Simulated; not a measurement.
# MoS2 (R-3m): one cell, many starting occupations, part 4 of 4

Aim: start the open shells of MoS2 (R-3m) from different occupation matrices at one fixed cell, and see in which states the SCF ends. Cell and atoms stay fixed.

DFT r²SCAN+U (U_eff = 2.5 eV on Mo d), plane waves, PAW. Earlier steps stand in the parts before.

**5. Random orbitals: fully mixed, first filling**

The COD entry's cell or inner coordinates are ideal or old and differ from later refinements, so a difference from it is no clean test against experiment.

File input.yaml:

```yaml
crystal:
  lattice:
    - [1.58550029, 0.91538902, 6.11499825]
    - [-1.58550029, 0.91538902, 6.11499825]
    - [0.0, -1.83077804, 6.11499825]
  atoms:
    - { symbol: Mo, position: [0.0, 0.0, 0.0], spin: 2.0 }
    - { symbol: S, position: [0.75, 0.75, 0.75] }
    - { symbol: S, position: [0.25, 0.25, 0.25] }
basis:
  ecutwfc: 500
  ecutrho_ratio: 4
kpoints:
  mp_grid: { grid: [7, 7, 7] }
hamiltonian:
  xc: r2scan
  hubbard:
    sites:
      - { site: 0, l: d, u_eff: 2.5, starting_ns: [{ spin: up, occupation_matrix: s0up }, { spin: down, occupation_matrix: s0down }] }
    occupation_matrices:
      s0up:
        matrix:
          - [0.67313, 0.20156, 0.2192, -0.11604, 0.30291]
          - [0.20156, 0.12485, 0.20185, 0.08397, 0.01387]
          - [0.2192, 0.20185, 0.5159, 0.33799, -0.14886]
          - [-0.11604, 0.08397, 0.33799, 0.37703, -0.27741]
          - [0.30291, 0.01387, -0.14886, -0.27741, 0.30909]
      s0down:
        matrix:
          - [0.02, 0.0, 0.0, 0.0, 0.0]
          - [0.0, 0.02, 0.0, 0.0, 0.0]
          - [0.0, 0.0, 0.02, 0.0, 0.0]
          - [0.0, 0.0, 0.0, 0.02, 0.0]
          - [0.0, 0.0, 0.0, 0.0, 0.02]
    ns_hold: { iters: 12 }
scf:
  occupations: { method: gaussian, width: 0.05 }
  lower_state_search: "off"
  max_iter: 150
output:
  forces: true
  stress: true
  eigenvalues: true
  populations: true
  hubbard: { sites: [{ site: 0, l: d }] }
  write_density: true
  write_potential: true
  elf: true
  volumetric_format: npy
magnetization:
  spin_polarized: true
```

The typed matrices are held for 12 cycles.

Run with:

```console
dft run input.yaml --threads 4 --pin off --max-ram 6144MiB --backend cpu --events-out ev --progress --plain --runs-dir out
```

Standard output:

```text
Warning: crystal.symmetry: narrowed to the stabiliser of the occupation matrices — unitary ops 12 → 2; lowered by the specified shell (site 0, l: d); largest admitted image defect 2.2e-16, smallest excluded 4.7e-1 — at a splitting's scale: the group the occupation matrices' own texture admits
Warning: RAYON_NUM_THREADS=4 ignored (pool sized by the plan → 4); use --threads N
basis.fft_grid_basis auto: the FFT boxes are laid along the combinations [[1, -1, 0], [0, 1, 0], [0, -1, 1]] of the cell's own vectors, 3.171, 6.383 and 3.171 Å long. The dense box has 24×48×24 points. Along the cell's own vectors, as sized, it would have 48×48×48, 4.00 times as many. Of the 12 symmetry operations that the crystal satisfies within crystal.symmetry.tolerance (time reversal apart; of a slab, those that keep its plane) the dense box along the cell's own vectors carries 12, and the one as laid loses 8 of those. basis.fft_grid_basis: typed keeps the cell's own vectors: state it where this run's energies or levels are differenced outside the engine with another run's, or held beside a run that keeps those vectors. Those combinations have planes normal to reciprocal vector 3, as the cell's own vectors have. Each planar average written beside output.write_density, output.write_potential has a row for each plane of the box: 24. The volumetric files lie along those combinations, not along the cell's own vectors: a cube or XSF file states them, and fields.json those of NumPy files.
Mo: projections on atomic orbitals take those of the free atom [Ar 3d10] 4s2 4p6 4d5 5s1, of charge +0.00 (hamiltonian.pseudopotentials.projection_atoms); the dataset's partial waves leave at most 6.0e-6 of an orbital's norm unspanned inside its sphere
S: projections on atomic orbitals take those of the free atom [Ne] 3s2 3p4, of charge +0.00 (hamiltonian.pseudopotentials.projection_atoms); the dataset's partial waves leave at most 1.6e-7 of an orbital's norm unspanned inside its sphere
[... 10 set-up lines as earlier in the session ...]
Crystal: 3 atoms, lattice volume = 53.250 Å³
Basis set: ecut = 500 eV, 1355 PW (Γ), FFT grids on a1−a2, a2, −a2+a3, exchange–correlation on 96×192×96 points (64 copies of the dense FFT grid, shifted against one another)
Bands: 18, of which v1, the nominal top of the filled ones, is band 13 counted from 1 (12 counted from 0)
Symmetry: 2 space group operations
k-points: 172 of 343
[... 8 set-up lines as earlier in the session ...]
Starting moments: Σ|m| = 2 μB on 1 of 3 sites
[... 2 set-up lines as earlier in the session ...]
SCF iter   1: F=—  HF=-6777.714119 eV  |F-HF|=—  |Δ(HF+E_count)|=         —  Δρ=8.05e-2 (↑8.05e-2 ↓3.97e-2)  dr2=1.02e1  dr2_τ=1.63e-1  dr2_m=6.51e-1  M=1.343 μB ∫|m|=1.400 μB  β_m=0.30  ethr=3.10e-3  ⟨swp⟩=6.1  Hψ=34624  notcnv=0
preconditioner: auto → Kerker (q_TF=auto, 2.421 Å⁻¹)  [metal: Δε(μ)=0.005 eV  Ē_g=10.640 eV  σ=0.050 eV  W_gap=0.05  n_scr=16 (ndim 8)  ℏωp=21.6 eV  f_vac=0.002  D(μ)=1.97/eV (n_scr^D=16)]
spin=Collinear: Kerker preconditioning applied to the charge; magnetization (m = ρ↑ − ρ↓) channel mixes plain (no charge-response kernel on spin).
SCF iter   2: F=—  HF=-6776.400812 eV  |F-HF|=—  |Δ(HF+E_count)|=    1.31e0  Δρ=4.73e-2 (↑4.73e-2 ↓2.75e-2)  dr2=3.01e0  dr2_τ=2.83e-2  dr2_m=2.72e-1  M=1.462 μB ∫|m|=1.523 μB  β_m=0.30  ethr=3.10e-3  ⟨swp⟩=3.2  Hψ=14999  notcnv=0  defer=235  κ⁻¹=1.0e0(r=1)
SCF iter   3: F=—  HF=-6775.977745 eV  |F-HF|=—  |Δ(HF+E_count)|=   4.23e-1  Δρ=2.09e-2 (↑1.56e-2 ↓2.09e-2)  dr2=2.60e-1  dr2_τ=4.48e-2  dr2_m=1.12e-1  M=1.454 μB ∫|m|=1.579 μB  β_m=0.30  ethr=3.10e-3  ⟨swp⟩=3.1  Hψ=13027  notcnv=0  defer=233  κ⁻¹=1.8e-3(r=2)
SCF iter   4: F=—  HF=-6776.134559 eV  |F-HF|=—  |Δ(HF+E_count)|=   1.57e-1  Δρ=2.09e-2 (↑2.09e-2 ↓1.26e-2)  dr2=5.07e-1  dr2_τ=1.01e-2  dr2_m=7.26e-2  M=1.511 μB ∫|m|=1.587 μB  β_m=0.30  ethr=9.99e-4  ⟨swp⟩=3.2  Hψ=13948  notcnv=0  defer=204  κ⁻¹=8.1e-4(r=3)
SCF iter   5: F=—  HF=-6776.088038 eV  |F-HF|=—  |Δ(HF+E_count)|=   4.65e-2  Δρ=8.83e-3 (↑8.39e-3 ↓8.83e-3)  dr2=8.95e-3  dr2_τ=5.13e-3  dr2_m=3.51e-2  M=1.487 μB ∫|m|=1.598 μB  β_m=1.00  ethr=9.99e-4  ⟨swp⟩=2.5  Hψ=11364  notcnv=0  defer=204  κ⁻¹=5.9e-5(r=4)
SCF iter   6: F=—  HF=-6776.141493 eV  |F-HF|=—  |Δ(HF+E_count)|=   5.35e-2  Δρ=2.29e-3 (↑2.29e-3 ↓2.08e-3)  dr2=2.18e-3  dr2_τ=1.73e-4  dr2_m=1.94e-3  M=1.516 μB ∫|m|=1.632 μB  β_m=1.00  ethr=3.44e-5  ⟨swp⟩=2.0  Hψ=13257  notcnv=0  defer=204  κ⁻¹=5.9e-5(r=5)
SCF iter   7: F=—  HF=-6776.143766 eV  |F-HF|=—  |Δ(HF+E_count)|=   2.27e-3  Δρ=8.77e-4 (↑8.77e-4 ↓7.29e-4)  dr2=3.83e-4  dr2_τ=1.46e-5  dr2_m=2.04e-4  M=1.532 μB ∫|m|=1.646 μB  β_m=1.00  ethr=8.38e-6  ⟨swp⟩=2.0  Hψ=11319  notcnv=0  defer=204  κ⁻¹=6.0e-6(r=6)
SCF iter   8: F=—  HF=-6776.143789 eV  |F-HF|=—  |Δ(HF+E_count)|=   2.35e-5  Δρ=4.95e-4 (↑4.95e-4 ↓4.06e-4)  dr2=1.66e-4  dr2_τ=5.64e-6  dr2_m=2.54e-5  M=1.537 μB ∫|m|=1.650 μB  β_m=1.00  ethr=1.47e-6  ⟨swp⟩=2.0  Hψ=10473  notcnv=0  defer=204  κ⁻¹=1.9e-6(r=7)
SCF iter   9: F=—  HF=-6776.143915 eV  |F-HF|=—  |Δ(HF+E_count)|=   1.26e-4  Δρ=1.31e-4 (↑1.27e-4 ↓1.31e-4)  dr2=8.44e-6  dr2_τ=5.74e-7  dr2_m=3.98e-6  M=1.538 μB ∫|m|=1.650 μB  β_m=1.20  ethr=6.39e-7  ⟨swp⟩=2.0  Hψ=10471  notcnv=0  defer=204
Mixer restart at iter 9: flushing history
spin-set hold released at iteration 9 (site moments contracting): the magnetisation degrees of freedom join the quasi-Newton model from the next iteration; the mixer history was flushed
[... 36 lines left out ...]
Mixer restart at iter 44: flushing history
iteration 44: the SCF's residuals had fallen too slowly under its mixing. It goes on by minimising its free energy, and can end on another state than longer mixing would; under `scf.algorithm: density_mixing` no SCF does so, but by `scf.convergence.dm_fallback`
SCF iter  45: F=-6778.121097 eV  HF=-6778.117395 eV  |F-HF|=3.70e-3  |Δ(HF+E_count)|=   1.81e-1  Δρ=2.53e-3 (↑2.15e-3 ↓2.53e-3)  dr2=9.55e-4  dr2_τ=2.02e-4  dr2_m=2.33e-3  M=0.163 μB ∫|m|=0.343 μB  ethr=9.73e-10  ⟨swp⟩=4.6  Hψ=61534  notcnv=0
SCF iter  46: F=-6778.126258 eV  HF=-6778.126459 eV  |F-HF|=2.00e-4  |Δ(HF+E_count)|=   9.06e-3  Δρ=6.40e-4 (↑6.40e-4 ↓5.33e-4)  dr2=4.31e-4  dr2_τ=2.17e-5  dr2_m=5.30e-5  M=0.161 μB ∫|m|=0.234 μB  ethr=9.73e-10  ⟨swp⟩=4.5  Hψ=42673  notcnv=0
SCF iter  47: F=-6778.128277 eV  HF=-6778.128223 eV  |F-HF|=5.42e-5  |Δ(HF+E_count)|=   1.76e-3  Δρ=2.92e-4 (↑2.61e-4 ↓2.92e-4)  dr2=1.76e-5  dr2_τ=2.87e-6  dr2_m=2.93e-5  M=0.147 μB ∫|m|=0.223 μB  ethr=9.73e-10  ⟨swp⟩=4.2  Hψ=40958  notcnv=0
SCF iter  48: F=-6778.128574 eV  HF=-6778.128574 eV  |F-HF|=7.65e-8  |Δ(HF+E_count)|=   3.50e-4  Δρ=5.49e-5 (↑5.17e-5 ↓5.49e-5)  dr2=2.04e-6  dr2_τ=1.77e-7  dr2_m=4.71e-7  M=0.133 μB ∫|m|=0.226 μB  ethr=9.73e-10  ⟨swp⟩=4.1  Hψ=33699  notcnv=0
SCF iter  49: F=-6778.128575 eV  HF=-6778.128575 eV  |F-HF|=4.57e-8  |Δ(HF+E_count)|=   1.29e-6  Δρ=8.61e-6 (↑8.61e-6 ↓7.24e-6)  dr2=3.83e-8  dr2_τ=1.71e-9  dr2_m=2.41e-8  M=0.133 μB ∫|m|=0.226 μB  ethr=3.85e-10  ⟨swp⟩=7.8  Hψ=44269  notcnv=0
SCF iter  50: F=-6778.128575 eV  HF=-6778.128575 eV  |F-HF|=4.22e-9  |Δ(HF+E_count)|=   3.05e-7  Δρ=3.12e-6 (↑2.74e-6 ↓3.12e-6)  dr2=3.26e-9  dr2_τ=2.95e-10  dr2_m=3.56e-9  M=0.132 μB ∫|m|=0.226 μB  ethr=1.47e-10  ⟨swp⟩=7.0  Hψ=42518  notcnv=0
SCF iter  51: F=-6778.128575 eV  HF=-6778.128575 eV  |F-HF|=4.65e-10  |Δ(HF+E_count)|=   4.75e-8  Δρ=8.93e-7 (↑8.93e-7 ↓7.62e-7)  dr2=2.47e-10  dr2_τ=2.65e-11  dr2_m=2.65e-10  M=0.132 μB ∫|m|=0.226 μB  ethr=1.25e-11  ⟨swp⟩=5.4  Hψ=37588  notcnv=0
SCF iter  52: F=-6778.128575 eV  HF=-6778.128575 eV  |F-HF|=9.09e-13  |Δ(HF+E_count)|=   5.65e-9  Δρ=2.24e-7 (↑1.84e-7 ↓2.24e-7)  dr2=4.14e-11  dr2_τ=1.87e-12  dr2_m=1.32e-11  M=0.132 μB ∫|m|=0.226 μB  ethr=1.00e-12  ⟨swp⟩=4.7  Hψ=34764  notcnv=0
SCF iter  53: F=-6778.128575 eV  HF=-6778.128575 eV  |F-HF|=9.09e-13  |Δ(HF+E_count)|=    0.00e0  Δρ=2.24e-7 (↑1.84e-7 ↓2.24e-7)  dr2=4.14e-11  dr2_τ=1.87e-12  dr2_m=1.32e-11  M=0.132 μB ∫|m|=0.226 μB  ethr=1.00e-12  ⟨swp⟩=4.7  Hψ=34764  notcnv=0
WARN: hamiltonian.hubbard: on 2 of 2 specified blocks the occupation matrix of this SCF's result fails the test of the specified filling. At site 0 ↑ (sites count from 0 in the list of atoms of the cell that this SCF solves) the least filled combination of the orbitals specified full has occupation 0.500, and the fullest combination of the orbitals specified empty has occupation 0.538; the filling counts as kept where the first is at least 0.75 and exceeds the second by more than 0.25. The same holds at site 0 ↓. The state of this SCF's result may not hold the specified filling, though these bounds can also misjudge a state that does. This warning does not say which state is lower in energy, or whether the specified filling is a self-consistent state at all; see hamiltonian.hubbard.sites[].starting_ns, Limitations, and scf.initial_density.shell_occupations in the input reference
SCF 1 converged in 53 iterations: F = -6778.128575 eV  dr2 = 4.14e-11
SCF converged after 53 iterations
Stability not told: the lowest value that the SCF's own minimisation read on its close, 7.1e-2 (residual 1.0e-3), is positive but too near zero to vouch for directions that it does not look along: no lower mode is shown, and none is ruled out
Magnetization: 0.1315 μB (13.0658 up, 12.9342 down)
Absolute magnetization: 0.2353 μB (∫|ρ↑−ρ↓|, with the PAW one-centre terms)
Spin contamination: 0.0456 ħ² per cell (⟨S²⟩ above its minimum at these occupations)
Per-site moments (μB) at R_I (Å): [(0.08744942103468432, 0.9838642517170558), (0.003789582098896421, 0.9838642517170562), (0.003789582098896445, 0.9838642517170558)]
Free energy (F): -6778.128575 eV
Harris-Foulkes:  -6778.128575 eV  (|F-HF|=9.09e-13)
Internal energy: -6778.127502 eV  (E = F + TS)
E sigma→0 (E₀):  -6778.128039 eV
Entropy (-TS):   -0.001073 eV (-0.358 meV/atom)
Fermi energy:    11.167937 eV
--- Per-component energies (eV) ---
  E_band       = -174.232337
  E_kinetic    = 657.346460
  E_local      = -1975.040937  (includes V_loc(G=0)·N_el)
  E_nonlocal   = 199.105380
  E_hartree    = 760.105940
  E_xc         = -363.182835
  E_vxc        = -446.821739  (∫ρ·V_xc dr)
  E_hubbard    = 3.067581  (on-site DFT+U / exact-exchange correction)
  E_vhub       = -0.290070  (the Hubbard potential's part of the band-sum identity)
  E_paw        = -4436.148302  (= ΣΔE_a)
  E_vpaw       = -154.539066  (= ΣTr[D̂ρ^β])
  E_aug_tail   = 0.000008  (compensation charges beyond the density's cutoff)
  E_vtau       = 25.795509  (kinetic-family band-sum trace: ∫τ·v_τ [+ j·A + Jᵃ·Aᵃ] dr)
  E_ewald      = -1622.940059
  E_core_change = -0.440737  (= ΣΔE_core)
  E_smearing   = -0.001073  (= −TS)
  E_closure    = 0.000000  (closes the sum)
  Σ components = -6778.128575   (vs F -6778.128575, Δ=0.00e0)
--- Specified on-site occupations, and those of the state reported ---
  electrons in the specified blocks: 2.1000 specified, 5.1402 found
  site 0 (l=d) ↓: largest change of an orbital's occupation 0.5469; electrons 0.1000 specified, 2.5128 found; spectral distance 1.0849
  site 0 (l=d) ↑: largest change of an orbital's occupation 0.5196; electrons 2.0000 specified, 2.6274 found; spectral distance 0.9531
--- Forces (eV/Å), atoms counted from 1 ---
  atom   1  Mo     0.00000000     0.00000000     0.00000000
  atom   2  S      0.00000242    -0.00783501     0.80296096
  atom   3  S     -0.00000242     0.00783501    -0.80296096
  max |Σ_I F_I| component: 0.00e0 eV/Å
--- Stress (GPa, compression-positive) ---
        7.060953      -0.000009      -0.000003
       -0.000009       7.043433      -0.115776
       -0.000003      -0.115776       8.280032
  P = ⅓ Tr σ = 7.4615 GPa (74.615 kbar)
--- Band table (eV; the first three rows and the last of 344) ---
  k-point 0 ↑: bands = ["-52.7116", "-26.0421", "-25.9843", "-25.9531", "-4.8107", "-3.1009", "3.7350", "6.6316", "6.7983", "9.1804", "9.4782", "9.8960", "9.9744", "10.7809", "10.7930", "14.6841", "14.7154", "17.7430"]
  k-point 1 ↑: bands = ["-52.7032", "-26.0826", "-26.0078", "-25.9711", "-4.4681", "-3.0487", "4.1678", "5.9856", "6.9257", "8.1277", "9.1797", "9.3745", "9.9183", "11.0131", "11.6245", "14.0592", "14.5222", "18.9120"]
  k-point 2 ↑: bands = ["-52.6849", "-26.2548", "-26.0115", "-25.9752", "-3.6370", "-2.8575", "4.7534", "5.5694", "6.0890", "6.8459", "8.6055", "8.9659", "9.3027", "11.8015", "12.1432", "14.5020", "14.5634", "18.4437"]
  k-point 171 ↓: bands = ["-52.5799", "-26.2812", "-25.9489", "-25.8466", "-3.1463", "-2.2521", "3.9384", "5.0283", "6.3458", "6.5999", "8.0538", "9.0444", "9.2821", "12.4498", "12.9952", "14.7871", "15.3299", "17.3581"]
Occupation matrices written to <dir>
--- Löwdin populations: 3 sites ---
  site symbol       q [e]    m [muB]
     0     Mo     13.6272     0.1158
     1      S      6.0862     0.0076
     2      S      6.0862     0.0076
  spilling = 0.007703 (of n_electrons = 26.000000)
--- Occupation matrices: 1 shell (run DFT+U table (all-electron-ortho-atomic); ε = 1.91e-3) ---
  Mo0 d_4D: site group D3d (-3m)
  Mo0 d_4D up     Tr n = 2.6274  λ = 0.441 0.472 0.514 0.534 0.666  [xy 0.89 Eg(1.00) | yz 0.53 Eg(1.00) | z2 0.92 A1g(0.92) | xz 0.89 Eg(1.00) | x2-y2 0.51 Eg(0.92)]
  Mo0 d_4D dn     Tr n = 2.5128  λ = 0.432 0.461 0.506 0.546 0.567  [x2-y2 0.95 Eg(0.98) | xy 0.64 Eg(1.00) | yz 0.83 Eg(0.85) | z2 0.83 A1g(0.83) | xz 0.64 Eg(1.00)]
  specified occupation → Mo0 d_4D up: matrix, ‖Δ‖_F = 1.0203, Tr Δ = -0.6274, displaced = 1.1317, d_λ = 0.9531; orbital distance = 1.4406
  specified occupation → Mo0 d_4D dn: matrix, ‖Δ‖_F = 1.0849, Tr Δ = -2.4128, displaced = 1.2064, d_λ = 1.0849; orbital distance = 0.0000
  Tr n, λ and their labels are of the run-group-symmetrised matrices; stabiliser: 4 of 24 elements of G0×{1,Θ} (closed), max defect 8.1e-6 at τ = 4.0e-4
```

Wall time 61 s (4 threads of AMD EPYC 9B45 (Zen 5), shared host); peak memory 1.3 GiB.

Result: no gap, pressure 7.5 GPa, moments in spheres Mo 0.09 μB, largest force component 0.80 eV/Å, 2 symmetry operations imposed. The program reports that the typed filling wasn't kept.

How the shells are filled (orbitals counted by the eigenvalues of the occupation matrices):

```tsv
shell	channel	electrons	over 0.8	0.2 to 0.8	under 0.2
Mo 4d (atom 1)	up	2.63	0	5	0
Mo 4d (atom 1)	down	2.51	0	5	0
```

The maps below are laid out on this run's own conventional cell (a, b, c = 3.171, 3.171, 18.345 Å).

Density in a lattice plane of the grid's cell (edges 3.17 and 18.34 Å, at 0.000 of the third edge), which holds Mo and S.

Values in e/Å³, 12 rows by 6 columns:
```
 0.16  0.22  0.44  0.60  0.44  0.22
 0.09  0.07  0.04  0.04  0.04  0.07
-0.03  1.04  0.46  0.16  0.46  1.04
 0.21  0.24  0.47  0.88  0.47  0.24
 0.07  0.15  0.44  0.70  0.44  0.15
 0.01  0.02  0.04  0.05  0.04  0.02
 0.07  0.15  0.44  0.70  0.44  0.15
 0.21  0.24  0.47  0.88  0.47  0.24
-0.03  1.04  0.46  0.16  0.46  1.04
 0.09  0.07  0.04  0.04  0.04  0.07
 0.16  0.22  0.44  0.60  0.44  0.22
 6.17  4.62  0.52  0.23  0.52  4.62
```
Columns run along the first of these edges and rows up along the second, over one cell in 6 and 12 even steps from the bottom left corner. Atoms in the plane (fractional): Mo at (0.00, 0.00), S at (0.00, 0.75), S at (0.00, 0.25).

ELF in the same plane.

Ten even steps from '0' (0.01) to '9' (0.94):
```
325752
027872
001310
994049
067176
772227
111211
027872
016861
000000
016861
027872
111211
772227
067176
994049
001310
027872
325752
272327
```
Columns run along the first of these edges and rows up along the second, over one cell in 6 and 20 even steps from the bottom left corner. Atoms in the plane (fractional): Mo at (0.00, 0.00), S at (0.00, 0.75), S at (0.00, 0.25).

Both are smooth fields of the valence electrons: close to the nuclei they are not physical.

Spin density (up less down) in a lattice plane of the grid's cell (edges 3.17 and 18.34 Å, at 0.000 of the third edge), which holds Mo and S.

Values in e/Å³, 12 rows by 6 columns:
```
0.00 0.00 0.00 0.00 0.00 0.00
0.00 0.00 0.00 0.00 0.00 0.00
0.00 0.01 0.00 0.00 0.00 0.01
0.00 0.00 0.01 0.08 0.01 0.00
0.00 0.00 0.00 0.00 0.00 0.00
0.00 0.00 0.00 0.00 0.00 0.00
0.00 0.00 0.00 0.00 0.00 0.00
0.00 0.00 0.01 0.08 0.01 0.00
0.00 0.01 0.00 0.00 0.00 0.01
0.00 0.00 0.00 0.00 0.00 0.00
0.00 0.00 0.00 0.00 0.00 0.00
0.03 0.05 0.02 0.00 0.02 0.05
```
Columns run along the first of these edges and rows up along the second, over one cell in 6 and 12 even steps from the bottom left corner. Atoms in the plane (fractional): Mo at (0.00, 0.00), S at (0.00, 0.75), S at (0.00, 0.25).

The highest ELF values outside the cores: 0.94 beside S, off the lines to its neighbours, 0.9 Å from S; 0.86 on the S–Mo line, 0.8 Å from S.

**6. Random orbitals: drawn by pairs, first filling**

Changes to input.yaml since step 5:

```diff
@@ -22,7 +22,7 @@
         matrix:
-          - [0.67313, 0.20156, 0.2192, -0.11604, 0.30291]
-          - [0.20156, 0.12485, 0.20185, 0.08397, 0.01387]
-          - [0.2192, 0.20185, 0.5159, 0.33799, -0.14886]
-          - [-0.11604, 0.08397, 0.33799, 0.37703, -0.27741]
-          - [0.30291, 0.01387, -0.14886, -0.27741, 0.30909]
+          - [0.02, 0.0, 0.0, 0.0, 0.0]
+          - [0.0, 0.73413, 0.0, 0.0, 0.41042]
+          - [0.0, 0.0, 0.495, -0.475, 0.0]
+          - [0.0, 0.0, -0.475, 0.495, 0.0]
+          - [0.0, 0.41042, 0.0, 0.0, 0.25587]
       s0down:
@@ -34,3 +34,3 @@
           - [0.0, 0.0, 0.0, 0.0, 0.02]
-    ns_hold: { iters: 12 }
+    ns_hold: { iters: 5 }
 scf:
@@ -45,6 +45,2 @@
   hubbard: { sites: [{ site: 0, l: d }] }
-  write_density: true
-  write_potential: true
-  elf: true
-  volumetric_format: npy
 magnetization:
```

The typed matrices are held for 5 cycles.

Run with:

```console
dft run input.yaml --threads 4 --pin off --max-ram 6144MiB --backend cpu --events-out ev --progress --plain --runs-dir out
```

Standard output, cut to the lines that bear on the results:

```text
Warning: crystal.symmetry: narrowed to the stabiliser of the occupation matrices — unitary ops 12 → 4; lowered by the specified shell (site 0, l: d); largest admitted image defect 2.2e-16, smallest excluded 6.6e-1 — at a splitting's scale: the group the occupation matrices' own texture admits
Warning: RAYON_NUM_THREADS=4 ignored (pool sized by the plan → 4); use --threads N
[...]
Mo: projections on atomic orbitals take those of the free atom [Ar 3d10] 4s2 4p6 4d5 5s1, of charge +0.00 (hamiltonian.pseudopotentials.projection_atoms); the dataset's partial waves leave at most 6.0e-6 of an orbital's norm unspanned inside its sphere
[...]
WARN: hamiltonian.hubbard: on 2 of 2 specified blocks the occupation matrix of this SCF's result fails the test of the specified filling. At site 0 ↑ (sites count from 0 in the list of atoms of the cell that this SCF solves) the least filled combination of the orbitals specified full has [...]
--- Occupation matrices: 1 shell (run DFT+U table (all-electron-ortho-atomic); ε = 3.09e-3) ---
  Mo0 d_4D: site group D3d (-3m)
  Mo0 d_4D up     Tr n = 2.6414  λ = 0.452 0.470 0.517 0.562 0.641  [x2-y2 0.77 Eg(0.99) | xz 0.51 Eg(1.00) | z2 0.82 A1g(0.82) | yz 0.62 Eg(0.83) | xy 0.51 Eg(1.00)]
  Mo0 d_4D dn     Tr n = 2.5012  λ = 0.440 0.455 0.516 0.535 0.555  [xy 0.92 Eg(1.00) | x2-y2 0.74 Eg(1.00) | xz 0.92 Eg(1.00) | z2 0.55 A1g(0.55) | z2 0.45 Eg(0.55)]
  specified occupation → Mo0 d_4D up: matrix, ‖Δ‖_F = 1.0617, Tr Δ = -0.6414, displaced = 1.1750, d_λ = 0.9540; orbital distance = 1.4271
  specified occupation → Mo0 d_4D dn: matrix, ‖Δ‖_F = 1.0786, Tr Δ = -2.4012, displaced = 1.2006, d_λ = 1.0786; orbital distance = 0.0000
  Tr n, λ and their labels are of the run-group-symmetrised matrices; stabiliser: 4 of 24 elements of G0×{1,Θ} (closed), max defect 7.0e-16 at τ = 6.6e-4
```

Wall time 7.6 s (4 threads of AMD EPYC 9B45 (Zen 5), shared host); peak memory 0.75 GiB.

End state: no gap, pressure 7.3 GPa, moments in spheres Mo 0.11 μB, largest force component 0.80 eV/Å, 4 symmetry operations imposed. The program reports that the typed filling wasn't kept.

How the shells are filled (orbitals counted by the eigenvalues of the occupation matrices):

```tsv
shell	channel	electrons	over 0.8	0.2 to 0.8	under 0.2
Mo 4d (atom 1)	up	2.64	0	5	0
Mo 4d (atom 1)	down	2.50	0	5	0
```

**7. Results**

This closing draws on all 4 parts.

Energies count from the lowest free state and have the smearing extrapolated to zero.

| start | energy (meV/atom) | gap (eV) | pressure (GPa) | largest moment (μB) | SCF cycles | time |
| --- | --- | --- | --- | --- | --- | --- |
| random orbitals: fully mixed, first filling | 0.0 | metal | 7.5 | 0.09 | 53 | 61 s |
| random orbitals: single harmonics, first filling | 0.0 | metal | 7.5 | 0.09 | 38 | 11 s |
| random orbitals: drawn by pairs, first filling | 0.6 | metal | 7.3 | 0.11 | 34 | 7.6 s |
| natural orbitals of the symmetric run, filled by rank | 65.0 | metal | 14.7 | 1.09 | 25 | 7.1 s |
| from atoms, symmetry kept, no search | 65.7 | metal | 13.3 | 0.96 | 24 | 3.5 s |

The plain start from atoms with symmetry kept ends 66 meV/atom above the lowest. The lowest state found need not be the ground state, and the geometry wasn't relaxed for any of them.
